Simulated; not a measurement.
# C: relaxation

Aim: relax the structure. Runs: cell and atoms relaxed (PAW); volume scaled by 0.985, atoms relaxed (PAW); volume scaled by 1.015, atoms relaxed (PAW).

Method: DFT LDA, frozen-core PAW, scalar-relativistic unless said.

4 further runs of the same task are left out: 4 set aside as unsound or not needed.

### 1 Starting point

It takes space group C2/m (No. 12, monoclinic). Conventional cell: a = 4.255 Å, b = 2.457 Å, c = 3.765 Å, α = 90.00°, β = 111.49°, γ = 90.00°. Around C (site symmetry m) lie 3 C at 1.42 Å.

Cell or atoms stand a little off a more symmetric structure (R-3m at a tolerance of 0.3 Å), so results at this geometry aren't those of that ideal crystal.

As a file:

```xyz
2
Lattice="2.1273 -1.2283 0.0000 2.1273 1.2283 0.0000 -1.3791 0.0000 3.5028" Properties=species:S:1:pos:R:3 pbc="T T T"
C     3.5455    0.0000    0.0003
C    -0.6699    0.0000    3.5025
```

Cartesian axes are those of the input's lattice vectors. The structure goes back to a database entry.

### 2 Cell and atoms relaxed, PAW

input.yaml reads:

```yaml
crystal:
  lattice:
    - [2.1273203072, -1.22828244, 0.0]
    - [2.1273203072, 1.22828244, 0.0]
    - [-1.3790696309, 0.0, 3.5028300786]
  atoms:
    - { symbol: C, position: [0.83335553, 0.83335553, 9.304e-05] }
    - { symbol: C, position: [0.16664447, 0.16664447, 0.99990696] }
kpoints:
  mp_grid: { grid: [16, 16, 10] }
scf:
  occupations: { method: fermi_dirac, width: 0.1 }
hamiltonian:
  xc: lda
  pseudopotentials: { kind: paw }
relax:
  f_tol: 0.002
  max_steps: 80
  cell: {}
output:
  forces: true
  stress: true
  write_density: true
  write_potential: true
  elf: true
  volumetric_format: npy
```

On the command line:

```
$ dft run input.yaml --threads 1 --pin off --max-ram 3072MiB --backend cpu --events-out ev --progress --plain --runs-dir out
```

What it wrote, cut to the lines that bear on the results:

```text
[...]
Pseudopotentials: kind: paw
Pseudopotential: C, paw, valence charge 4, recommended cutoff 420 eV (normal), C.paw
Functional definition: SPW92
[...]
Crystal: 2 atoms, lattice volume = 18.305 Å³
Basis set: ecut = 420 eV, 359 PW (Γ)
Bands: 8, of which v1, the nominal top of the filled ones, is band 4 counted from 1 (3 counted from 0)
Symmetry: 4 space group operations
Space group: C2/m (ITA 12), of the structure as read, at distance tolerance 2.6e-5 Å
k-points: 690 of 2560
[...]
SCF iter   1: F=—  HF=-485.961275 eV  |F-HF|=—  |Δ(HF+E_count)|=         —  Δρ=5.92e-3  dr2=2.02e-3  ethr=1.77e-3  ⟨swp⟩=3.9  Hψ=35618  notcnv=0
[...]
relax step   1: F+E_penalty+E_count = -485.96108244 eV  Δ(F+E_penalty+E_count) = +0.000e0 eV  max|allowed force component| = 2.555e-3 eV/Å  Δτ_max = 0.0000 Å  P = -4.098 GPa  Ω = 18.305 Å³  (6 SCF iters, dr2 threshold 1.00e-7 eV, accepted)
[...]
relax step   4: F+E_penalty+E_count = -485.96987323 eV  Δ(F+E_penalty+E_count) = -4.858e-5 eV  max|allowed force component| = 3.380e-4 eV/Å  Δτ_max = 0.0000 Å  P = +0.041 GPa  Ω = 17.482 Å³  energy of the carried Pulay correction = +3.600e-3 eV  (6 SCF iters, dr2 threshold 2.00e-7 eV, accepted)
[...]
relax step   5: F+E_penalty+E_count = -485.96988601 eV  Δ(F+E_penalty+E_count) = -1.278e-5 eV  max|allowed force component| = 4.958e-5 eV/Å  Δτ_max = 0.0000 Å  P = -0.000 GPa  Ω = 17.480 Å³  energy of the carried Pulay correction = +3.609e-3 eV  (7 SCF iters, accepted)
[...]
SCF iter   5: F=-485.966882 eV  HF=-485.966882 eV  |F-HF|=1.14e-13  |Δ(HF+E_count)|=  6.59e-12  Δρ=4.39e-8  dr2=3.12e-13  ethr=1.00e-12  ⟨swp⟩=1.1  Hψ=5654  notcnv=0
[...]
```

### 3 More of the same log: cell and atoms relaxed by PAW

Output, continued:

```text
SCF iter   6: F=-485.966882 eV  HF=-485.966882 eV  |F-HF|=0.00e0  |Δ(HF+E_count)|=  1.14e-13  Δρ=7.42e-9  dr2=5.80e-15  ethr=1.00e-12  ⟨swp⟩=1.0  Hψ=5520  notcnv=0
iter 7 did not close the SCF: its close was put off for the readings that it lacked (scf_convergence_deferred on its scf_iter line)
SCF iter   7: F=-485.966882 eV  HF=-485.966882 eV  |F-HF|=5.68e-14  |Δ(HF+E_count)|=  1.71e-13  Δρ=2.97e-9  dr2=1.15e-15  ethr=1.00e-12  ⟨swp⟩=1.0  Hψ=5520  notcnv=0
SCF iter   8: F=-485.966882 eV  HF=-485.966882 eV  |F-HF|=2.84e-13  |Δ(HF+E_count)|=  5.68e-14  Δρ=3.37e-10  dr2=8.42e-18  ethr=1.00e-12  ⟨swp⟩=2.6  Hψ=17057  notcnv=0
SCF 6 converged in 8 iterations: F = -485.966882 eV  dr2 = 8.42e-18
relax step   6: F+E_penalty+E_count = -485.96688229 eV  Δ(F+E_penalty+E_count) = +3.004e-3 eV  max|allowed force component| = 9.198e-5 eV/Å  Δτ_max = 0.0000 Å  P = -0.253 GPa  Ω = 17.480 Å³  stress off target by 3.16e-1 GPa  SCF on the basis re-selected at this cell (its energy is not comparable with the rows above)  (8 SCF iters)
basis re-selected at this cell: Δ(F+E_penalty+E_count) = +3.004e-3 eV, ΔP = -0.253 GPa vs the last step (what re-selecting the basis moved, of the pressure what is left beyond the Pulay correction that the steps carried, after the strain that the cell walked since its last selection, with what the two solves' SCF thresholds leave and, on support functions, any second-order correction that the steps lacked; it is no measure of the basis error at this ecutwfc). The dense FFT grid was sized anew with the basis: this SCF ran on 18×18×25 points, the steps before it on 18×18×27, so part of this shift can come from that change (see relax.cell in the input reference). This SCF's stress stands 3.16e-1 GPa from its target on what of the cell is left free (relax.cell.stress_tol is 5.00e-2 GPa) and its largest allowed force component is 9.20e-5 eV/Å (relax.f_tol is 2.00e-3 eV/Å): not within both, so this SCF does not close the relaxation
Crystal: 2 atoms, lattice volume = 17.334 Å³
Basis set: ecut = 420 eV, 329 PW (Γ)
iter 1 solved again at ethr=5.42e-6 eV; its pass at ethr=3.10e-3 eV (dr2=4.34e-4 eV) is discarded
SCF iter   1: F=—  HF=-485.967929 eV  |F-HF|=—  |Δ(HF+E_count)|=         —  Δρ=1.27e-3  dr2=3.70e-4  ethr=5.42e-6  ⟨swp⟩=2.1  Hψ=50545  notcnv=0
preconditioner: auto → none  [insulator: Δε(μ)=0.442 eV  Ē_g=18.419 eV  σ=0.100 eV  W_gap=0.80  n_scr=2 (ndim 8)  ℏωp=25.2 eV  f_vac=0.000  D(μ)=0.01/eV (n_scr^D=0)  ε∞_Penn≈2.9]
SCF iter   2: F=—  HF=-485.967794 eV  |F-HF|=—  |Δ(HF+E_count)|=   1.35e-4  Δρ=5.20e-4  dr2=5.98e-5  ethr=4.62e-6  ⟨swp⟩=2.0  Hψ=7668  notcnv=0
SCF iter   3: F=—  HF=-485.967771 eV  |F-HF|=—  |Δ(HF+E_count)|=   2.24e-5  Δρ=6.10e-5  dr2=2.75e-7  ethr=7.48e-7  ⟨swp⟩=2.8  Hψ=8263  notcnv=0
iter 4 did not close the SCF: its close was put off for the readings that it lacked (scf_convergence_deferred on its scf_iter line)
SCF iter   4: F=-485.967771 eV  HF=-485.967771 eV  |F-HF|=5.70e-11  |Δ(HF+E_count)|=   1.77e-8  Δρ=1.64e-6  dr2=2.26e-10  ethr=3.44e-9  ⟨swp⟩=2.0  Hψ=6556  notcnv=0
iter 5 did not close the SCF: its close was put off for the readings that it lacked (scf_convergence_deferred on its scf_iter line)
SCF iter   5: F=-485.967771 eV  HF=-485.967771 eV  |F-HF|=5.68e-13  |Δ(HF+E_count)|=  1.07e-10  Δρ=3.50e-7  dr2=7.06e-12  ethr=2.83e-12  ⟨swp⟩=2.3  Hψ=8578  notcnv=0
SCF iter   6: F=-485.967771 eV  HF=-485.967771 eV  |F-HF|=3.41e-13  |Δ(HF+E_count)|=  8.53e-13  Δρ=5.50e-8  dr2=2.88e-13  ethr=1.00e-12  ⟨swp⟩=4.5  Hψ=22426  notcnv=0
SCF 7 converged in 6 iterations: F = -485.967771 eV  dr2 = 2.88e-13
relax step   7: F+E_penalty+E_count = -485.96777134 eV  Δ(F+E_penalty+E_count) = -8.891e-4 eV  max|allowed force component| = 3.053e-4 eV/Å  Δτ_max = 0.0000 Å  P = -0.020 GPa  Ω = 17.334 Å³  energy of the carried Pulay correction = +7.328e-4 eV  (6 SCF iters, dr2 threshold 2.00e-7 eV, accepted)
iter 1 solved again at ethr=1.82e-7 eV; its pass at ethr=3.10e-3 eV (dr2=1.45e-5 eV) is discarded
SCF iter   1: F=—  HF=-485.967084 eV  |F-HF|=—  |Δ(HF+E_count)|=         —  Δρ=6.85e-5  dr2=1.09e-7  ethr=1.82e-7  ⟨swp⟩=2.3  Hψ=50615  notcnv=0
preconditioner: auto → none  [insulator: Δε(μ)=0.440 eV  Ē_g=18.408 eV  σ=0.100 eV  W_gap=0.80  n_scr=2 (ndim 8)  ℏωp=25.2 eV  f_vac=0.000  D(μ)=0.01/eV (n_scr^D=0)  ε∞_Penn≈2.9]
SCF iter   2: F=—  HF=-485.967083 eV  |F-HF|=—  |Δ(HF+E_count)|=   1.38e-7  Δρ=3.40e-5  dr2=2.65e-8  ethr=1.37e-9  ⟨swp⟩=2.3  Hψ=7917  notcnv=0
SCF iter   3: F=—  HF=-485.967084 eV  |F-HF|=—  |Δ(HF+E_count)|=   2.99e-8  Δρ=1.98e-6  dr2=5.73e-10  ethr=3.31e-10  ⟨swp⟩=2.1  Hψ=8300  notcnv=0
SCF iter   4: F=—  HF=-485.967084 eV  |F-HF|=—  |Δ(HF+E_count)|=  2.27e-10  Δρ=7.45e-7  dr2=6.83e-11  ethr=7.16e-12  ⟨swp⟩=2.2  Hψ=7796  notcnv=0
iter 5 did not close the SCF: its close was put off for the readings that it lacked (scf_convergence_deferred on its scf_iter line)
SCF iter   5: F=-485.967084 eV  HF=-485.967084 eV  |F-HF|=7.96e-13  |Δ(HF+E_count)|=  2.17e-11  Δρ=7.08e-8  dr2=8.27e-13  ethr=1.00e-12  ⟨swp⟩=2.2  Hψ=8097  notcnv=0
SCF iter   6: F=-485.967084 eV  HF=-485.967084 eV  |F-HF|=1.14e-13  |Δ(HF+E_count)|=  4.55e-13  Δρ=3.52e-9  dr2=2.48e-15  ethr=1.00e-12  ⟨swp⟩=4.0  Hψ=20940  notcnv=0
SCF 8 converged in 6 iterations: F = -485.967084 eV  dr2 = 2.48e-15
relax step   8: F+E_penalty+E_count = -485.96708351 eV  Δ(F+E_penalty+E_count) = +6.878e-4 eV  max|allowed force component| = 1.951e-4 eV/Å  Δτ_max = 0.0000 Å  P = -0.053 GPa  Ω = 17.334 Å³  stress off target by 1.14e-1 GPa  SCF on the basis re-selected at this cell (its energy is not comparable with the rows above)  (6 SCF iters)
basis re-selected at this cell: Δ(F+E_penalty+E_count) = +6.878e-4 eV, ΔP = -0.033 GPa vs the last step (what re-selecting the basis moved, of the pressure what is left beyond the Pulay correction that the steps carried, after the strain that the cell walked since its last selection, with what the two solves' SCF thresholds leave and, on support functions, any second-order correction that the steps lacked; it is no measure of the basis error at this ecutwfc). This SCF's stress stands 1.14e-1 GPa from its target on what of the cell is left free (relax.cell.stress_tol is 5.00e-2 GPa) and its largest allowed force component is 1.95e-4 eV/Å (relax.f_tol is 2.00e-3 eV/Å): not within both, so this SCF does not close the relaxation
Crystal: 2 atoms, lattice volume = 17.288 Å³
iter 1 solved again at ethr=5.46e-7 eV; its pass at ethr=3.10e-3 eV (dr2=4.37e-5 eV) is discarded
SCF iter   1: F=—  HF=-485.967354 eV  |F-HF|=—  |Δ(HF+E_count)|=         —  Δρ=4.23e-4  dr2=3.67e-5  ethr=5.46e-7  ⟨swp⟩=2.1  Hψ=48699  notcnv=0
preconditioner: auto → none  [insulator: Δε(μ)=0.433 eV  Ē_g=18.421 eV  σ=0.100 eV  W_gap=0.79  n_scr=2 (ndim 8)  ℏωp=25.3 eV  f_vac=0.000  D(μ)=0.02/eV (n_scr^D=0)  ε∞_Penn≈2.9]
SCF iter   2: F=—  HF=-485.967341 eV  |F-HF|=—  |Δ(HF+E_count)|=   1.32e-5  Δρ=1.79e-4  dr2=6.07e-6  ethr=4.59e-7  ⟨swp⟩=2.0  Hψ=7613  notcnv=0
SCF iter   3: F=—  HF=-485.967339 eV  |F-HF|=—  |Δ(HF+E_count)|=   2.09e-6  Δρ=2.08e-5  dr2=2.93e-8  ethr=7.59e-8  ⟨swp⟩=2.7  Hψ=8159  notcnv=0
iter 4 did not close the SCF: its close was put off for the readings that it lacked (scf_convergence_deferred on its scf_iter line)
SCF iter   4: F=-485.967339 eV  HF=-485.967339 eV  |F-HF|=1.08e-11  |Δ(HF+E_count)|=   1.59e-9  Δρ=7.22e-7  dr2=3.39e-11  ethr=3.67e-10  ⟨swp⟩=2.0  Hψ=6580  notcnv=0
iter 5 did not close the SCF: its close was put off for the readings that it lacked (scf_convergence_deferred on its scf_iter line)
SCF iter   5: F=-485.967339 eV  HF=-485.967339 eV  |F-HF|=0.00e0  |Δ(HF+E_count)|=  1.90e-11  Δρ=1.47e-7  dr2=1.16e-12  ethr=1.00e-12  ⟨swp⟩=2.3  Hψ=7895  notcnv=0
SCF iter   6: F=-485.967339 eV  HF=-485.967339 eV  |F-HF|=3.41e-13  |Δ(HF+E_count)|=  4.55e-13  Δρ=2.04e-8  dr2=4.39e-14  ethr=1.00e-12  ⟨swp⟩=4.2  Hψ=21406  notcnv=0
SCF 9 converged in 6 iterations: F = -485.967339 eV  dr2 = 4.39e-14
relax step   9: F+E_penalty+E_count = -485.96733852 eV  Δ(F+E_penalty+E_count) = -2.550e-4 eV  max|allowed force component| = 8.874e-5 eV/Å  Δτ_max = 0.0000 Å  P = -0.013 GPa  Ω = 17.288 Å³  energy of the carried Pulay correction = +2.354e-4 eV  (6 SCF iters, accepted)
iter 1 solved again at ethr=1.82e-7 eV; its pass at ethr=3.10e-3 eV (dr2=1.46e-5 eV) is discarded
SCF iter   1: F=—  HF=-485.967106 eV  |F-HF|=—  |Δ(HF+E_count)|=         —  Δρ=2.39e-5  dr2=1.22e-8  ethr=1.82e-7  ⟨swp⟩=2.3  Hψ=50660  notcnv=0
preconditioner: auto → none  [insulator: Δε(μ)=0.432 eV  Ē_g=18.418 eV  σ=0.100 eV  W_gap=0.79  n_scr=2 (ndim 8)  ℏωp=25.3 eV  f_vac=0.000  D(μ)=0.02/eV (n_scr^D=0)  ε∞_Penn≈2.9]
SCF iter   2: F=—  HF=-485.967106 eV  |F-HF|=—  |Δ(HF+E_count)|=   8.75e-8  Δρ=1.21e-5  dr2=3.67e-9  ethr=1.52e-10  ⟨swp⟩=2.9  Hψ=9068  notcnv=0
SCF iter   3: F=—  HF=-485.967106 eV  |F-HF|=—  |Δ(HF+E_count)|=   3.83e-9  Δρ=1.62e-6  dr2=4.57e-10  ethr=4.59e-11  ⟨swp⟩=2.3  Hψ=8134  notcnv=0
SCF iter   4: F=—  HF=-485.967106 eV  |F-HF|=—  |Δ(HF+E_count)|=  1.81e-10  Δρ=6.54e-7  dr2=6.91e-11  ethr=5.71e-12  ⟨swp⟩=2.0  Hψ=7635  notcnv=0
iter 5 did not close the SCF: its close was put off for the readings that it lacked (scf_convergence_deferred on its scf_iter line)
SCF iter   5: F=-485.967106 eV  HF=-485.967106 eV  |F-HF|=6.82e-13  |Δ(HF+E_count)|=  3.00e-11  Δρ=6.82e-8  dr2=9.60e-13  ethr=1.00e-12  ⟨swp⟩=2.4  Hψ=8148  notcnv=0
SCF iter   6: F=-485.967106 eV  HF=-485.967106 eV  |F-HF|=2.27e-13  |Δ(HF+E_count)|=  2.27e-13  Δρ=2.16e-8  dr2=9.79e-14  ethr=1.00e-12  ⟨swp⟩=4.0  Hψ=20473  notcnv=0
SCF 10 converged in 6 iterations: F = -485.967106 eV  dr2 = 9.79e-14
relax step  10: F+E_penalty+E_count = -485.96710595 eV  Δ(F+E_penalty+E_count) = +2.326e-4 eV  max|allowed force component| = 1.414e-4 eV/Å  Δτ_max = 0.0000 Å  P = -0.019 GPa  Ω = 17.288 Å³  stress off target by 4.24e-2 GPa  SCF on the basis re-selected at this cell (its energy is not comparable with the rows above)  (6 SCF iters)
basis re-selected at this cell: Δ(F+E_penalty+E_count) = +2.326e-4 eV, ΔP = -0.006 GPa vs the last step (what re-selecting the basis moved, of the pressure what is left beyond the Pulay correction that the steps carried, after the strain that the cell walked since its last selection, with what the two solves' SCF thresholds leave and, on support functions, any second-order correction that the steps lacked; it is no measure of the basis error at this ecutwfc). This SCF's stress stands 4.24e-2 GPa from its target on what of the cell is left free (relax.cell.stress_tol is 5.00e-2 GPa) and its largest allowed force component is 1.41e-4 eV/Å (relax.f_tol is 2.00e-3 eV/Å): within both
SCF converged after 6 iterations
Free energy (F): -485.967106 eV
Harris-Foulkes:  -485.967106 eV  (|F-HF|=2.27e-13)
Internal energy: -485.966467 eV  (E = F + TS)
E sigma→0 (E₀):  -485.966786 eV
Entropy (-TS):   -0.000639 eV (-0.320 meV/atom)
Fermi energy:    6.989055 eV
--- Per-component energies (eV) ---
  E_band       = -17.611797
  E_kinetic    = 183.071117
  E_local      = -308.090920  (includes V_loc(G=0)·N_el)
  E_nonlocal   = 57.147032
  E_hartree    = 92.164749
  E_xc         = -95.353843
  E_vxc        = -118.564694  (∫ρ·V_xc dr)
  E_paw        = -183.925723  (= ΣΔE_a)
  E_vpaw       = -15.503854  (= ΣTr[D̂ρ^β])
  E_aug_tail   = 0.000019  (compensation charges beyond the density's cutoff)
  E_ewald      = -231.104563
  E_core_change = 0.125665  (= ΣΔE_core)
  E_smearing   = -0.000639  (= −TS)
  E_closure    = 0.000000  (closes the sum)
  Σ components = -485.967106   (vs F -485.967106, Δ=0.00e0)
--- Forces (eV/Å), atoms counted from 1 ---
  atom   1  C      0.00000982    -0.00000000     0.00014143
  atom   2  C     -0.00000982     0.00000000    -0.00014143
  max |Σ_I F_I| component: 2.71e-20 eV/Å
--- Stress (GPa, compression-positive) ---
       -0.008980      -0.000000      -0.006123
       -0.000000      -0.006783      -0.000000
       -0.006123      -0.000000      -0.041286
  P = ⅓ Tr σ = -0.0190 GPa (-0.190 kbar)
--- Band table (eV; the first three rows and the last of 690) ---
  k-point 0: bands = ["-12.7047", "0.2464", "3.9559", "3.9561", "10.7758", "15.4421", "15.4426", "18.4624"]
  k-point 1: bands = ["-12.6754", "0.0020", "3.9546", "3.9547", "11.2740", "15.4365", "15.4369", "18.4829"]
  k-point 2: bands = ["-12.5965", "-0.5787", "3.9499", "3.9499", "12.6007", "15.4245", "15.4245", "18.5331"]
  k-point 689: bands = ["-7.2159", "-6.4000", "0.5116", "4.9061", "8.9203", "14.8859", "18.5767", "19.0907"]
--- Relaxed structure (7 steps of the walk, 7 accepted, 3 SCFs on fresh bases) ---
  F+E_penalty+E_count = -485.96710595 eV   max|allowed force component| = 1.414e-4 eV/Å   (the final SCF, on the basis selected at the relaxed cell)
  cell:  # Å, volume = 17.2879 Å³
    - [2.1173318643020465, -1.2224443175886404, -0.01049410553553792]
    - [2.1173318643020465, 1.2224443175886404, -0.010494105535537944]
    - [-1.389873979535016, -3.4716229886752904e-17, 3.3464820786183114]
  atoms:
    - { symbol: C, position: [0.833383541159612, 0.833383541159612, 0.00015094230981683738] }
    - { symbol: C, position: [0.16661645884038814, 0.1666164588403881, 0.9998490576901834] }
```

It took 64 s on 1 thread of AMD EPYC 7R43 (Zen 3), shared host; peak memory 0.46 GiB.

Relaxation path:

| step | energy from step 1 (eV/cell) | largest force component (eV/Å) | pressure (GPa) | volume (Å³) |
| --- | --- | --- | --- | --- |
| 1 | 0.0000 | 0.0026 | -4.10 | 18.31 |
| 2 | -0.0061 | 0.0021 | -1.38 | 17.88 |
| 3 | -0.0087 | 0.0001 | 0.18 | 17.49 |
| 4 | -0.0088 | 0.0003 | 0.04 | 17.48 |
| 5 | -0.0088 | 0.0001 | 0.00 | 17.48 |
| 6 | -0.0058 | 0.0001 | -0.25 | 17.48 |
| 7 | -0.0067 | 0.0003 | -0.02 | 17.33 |
| 8 | -0.0060 | 0.0002 | -0.05 | 17.33 |
| 9 | -0.0063 | 0.0001 | -0.01 | 17.29 |
| 10 | -0.0060 | 0.0001 | -0.02 | 17.29 |

Step 1 is the start. Steps 6, 8, 10 repeat the geometry before on a plane-wave basis chosen anew for that cell, so the energy can jump there without any move; the table keeps such jumps.

| input's cell | before | after | change |
| --- | --- | --- | --- |
| a (Å) | 2.456 | 2.445 | -0.5 % |
| b (Å) | 2.456 | 2.445 | -0.5 % |
| c (Å) | 3.765 | 3.624 | -3.7 % |
| α (°) | 108.50 | 109.64 | +1.14° |
| β (°) | 108.50 | 109.64 | +1.14° |
| volume (Å³/atom) | 9.15 | 8.64 | -5.6 % |

[end of part 1 of 2]
